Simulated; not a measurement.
**Molecular dynamics of H₃W₁₂C₁₂N**

input.yaml

```yaml
accuracy: low
crystal:
  lattice:
    - [5.8006, 0.0, 0.0]
    - [-2.9003, 5.023467, 0.0]
    - [0.0, 0.0, 21.07775]
  atoms:
    - { symbol: W, position: [0.0, 0.0, 0.0474434] }
    - { symbol: C, position: [0.3333333, 0.1666667, 0.1146019] }
    - { symbol: W, position: [0.0, 0.0, 0.1817604] }
    - { symbol: C, position: [0.3333333, 0.1666667, 0.2489189] }
    - { symbol: W, position: [0.0, 0.0, 0.3160774] }
    - { symbol: C, position: [0.3333333, 0.1666667, 0.3832359] }
    - { symbol: W, position: [0.0, 0.5, 0.0474434] }
    - { symbol: C, position: [0.3333333, 0.6666667, 0.1146019] }
    - { symbol: W, position: [0.0, 0.5, 0.1817604] }
    - { symbol: C, position: [0.3333333, 0.6666667, 0.2489189] }
    - { symbol: W, position: [0.0, 0.5, 0.3160774] }
    - { symbol: C, position: [0.3333333, 0.6666667, 0.3832359] }
    - { symbol: W, position: [0.5, 0.0, 0.0474434] }
    - { symbol: C, position: [0.8333333, 0.1666667, 0.1146019] }
    - { symbol: W, position: [0.5, 0.0, 0.1817604] }
    - { symbol: C, position: [0.8333333, 0.1666667, 0.2489189] }
    - { symbol: W, position: [0.5, 0.0, 0.3160774] }
    - { symbol: C, position: [0.8333333, 0.1666667, 0.3832359] }
    - { symbol: W, position: [0.5, 0.5, 0.0474434] }
    - { symbol: C, position: [0.8333333, 0.6666667, 0.1146019] }
    - { symbol: W, position: [0.5, 0.5, 0.1817604] }
    - { symbol: C, position: [0.8333333, 0.6666667, 0.2489189] }
    - { symbol: W, position: [0.5, 0.5, 0.3160774] }
    - { symbol: C, position: [0.8333333, 0.6666667, 0.3832359] }
    - { symbol: "N", position: [0.5749653, 0.4128358, 0.5282188] }
    - { symbol: H, position: [0.7247479, 0.58486, 0.5462473] }
    - { symbol: H, position: [0.403426, 0.3902759, 0.5462473] }
    - { symbol: H, position: [0.5967219, 0.2633716, 0.5462473] }
basis:
  ecutwfc: 420.0
kpoints:
  mp_grid: { grid: [2, 2, 1] }
hamiltonian:
  xc: pbe
  dispersion: d3bj
  pseudopotentials: { kind: paw, paw: { folder: soft_1 } }
scf:
  occupations: { method: fermi_dirac, width: 0.1 }
  lower_state_search: "off"
md:
  timestep: 0.5
  n_steps: 340
  ensemble: nve
  initial_velocities: zero
  seed: 224990
  initial_site_velocities:
    - { site: 24, velocity: [0.0, 0.0, -0.041226] }
    - { site: 25, velocity: [0.0, 0.0, -0.041226] }
    - { site: 26, velocity: [0.0, 0.0, -0.041226] }
    - { site: 27, velocity: [0.0, 0.0, -0.041226] }
  constraints: [{ sites: [0, 1, 6, 7, 12, 13, 18, 19] }]
```

Command:

```bash
$ dft run input.yaml --threads 2 --pin off --max-ram 5120MiB --backend cpu --events-out ev --progress --plain --runs-dir out
```

It starts from an unrelaxed structure (largest force component 5.03 eV/Å).

Output, in part (step lines):

```
md step     0: t =     0.00 fs  T =   580.2 K  F+E_penalty+E_count = -128066.37446747 eV  E_kin = 1.500000 eV  conserved = -128064.87446749 eV  (14 SCF iters)
[... lines left out ...]
```

The steps, from the saved trajectory:

| time (fs) | T (K) | potential energy less start (eV) | conserved less start (meV/atom) |
| --- | --- | --- | --- |
| 0.0 | 580 | 0.000 | 0.00 |
| 5.5 | 955 | -0.969 | -0.01 |
| 11.0 | 1778 | -3.098 | -0.09 |
| 16.5 | 1775 | -3.091 | -0.11 |
| 22.0 | 817 | -0.611 | 0.00 |
| 27.5 | 793 | -0.551 | 0.00 |
| 33.0 | 1647 | -2.761 | -0.11 |
| 38.5 | 1560 | -2.535 | -0.08 |
| 44.0 | 699 | -0.307 | -0.01 |
| 49.5 | 280 | 0.777 | 0.00 |
| 55.0 | 559 | 0.053 | -0.02 |
| 60.5 | 1114 | -1.383 | -0.07 |
| 66.0 | 1140 | -1.449 | -0.10 |
| 71.5 | 584 | -0.011 | -0.01 |
| 77.0 | 700 | -0.312 | -0.05 |
| 82.5 | 1131 | -1.426 | -0.07 |
| 88.0 | 1269 | -1.783 | -0.08 |
| 93.5 | 965 | -0.995 | -0.03 |
| 99.0 | 812 | -0.599 | -0.04 |
| 104.5 | 844 | -0.683 | -0.01 |
| 110.0 | 1236 | -1.696 | -0.06 |
| 115.5 | 1376 | -2.059 | -0.06 |
| 121.0 | 1153 | -1.484 | -0.06 |
| 126.5 | 993 | -1.068 | -0.02 |
| 132.0 | 1388 | -2.092 | -0.08 |
| 137.5 | 1531 | -2.459 | -0.06 |
| 143.0 | 1313 | -1.896 | -0.06 |
| 148.5 | 989 | -1.057 | -0.01 |
| 154.0 | 1105 | -1.358 | -0.05 |
| 159.5 | 1372 | -2.050 | -0.06 |
| 165.0 | 1457 | -2.268 | -0.07 |

The run went to its last step. The conserved energy stayed within 0.12 meV per atom of its start (net change -0.028 meV per atom), so the integration is sound. A run of 0.17 ps of so small a system gives no equilibrium averages. Limits of this set-up: coarse k mesh, slab without dipole correction, low accuracy level.

Mean squared displacements from the first frame to the last: W 0.00 Å², C 0.06 Å², N 3.81 Å², H 5.59 Å².

Last frame:

```xyz
28
Lattice="5.8006 0.0000 0.0000 -2.9003 5.0235 0.0000 0.0000 0.0000 21.0778" Properties=species:S:1:pos:R:3
W 0.000 0.000 1.000
C 1.450 0.837 2.416
W 0.004 -0.005 3.824
C 1.464 0.818 5.120
W 0.092 -0.061 6.737
C 1.421 0.814 7.701
W -1.450 2.512 1.000
C 0.000 3.349 2.416
W -1.441 2.525 3.816
C 0.047 3.291 5.203
W -1.465 2.544 6.722
C -0.112 3.401 7.702
W 2.900 0.000 1.000
C 4.351 0.837 2.416
W 2.896 -0.016 3.820
C 4.342 0.801 5.130
W 2.857 -0.021 6.731
C 4.402 0.817 7.667
W 1.450 2.512 1.000
C 2.900 3.349 2.416
W 1.456 2.511 3.850
C 2.910 3.311 5.135
W 1.502 2.475 6.738
C 2.925 3.409 7.715
N 0.778 3.258 11.882
H 1.550 3.925 11.678
H 0.807 2.643 11.051
H 0.062 3.970 11.756
```

Run time: 46 min on 2 threads of Arm Neoverse V1 (shared host), peak memory 1.5 GiB.
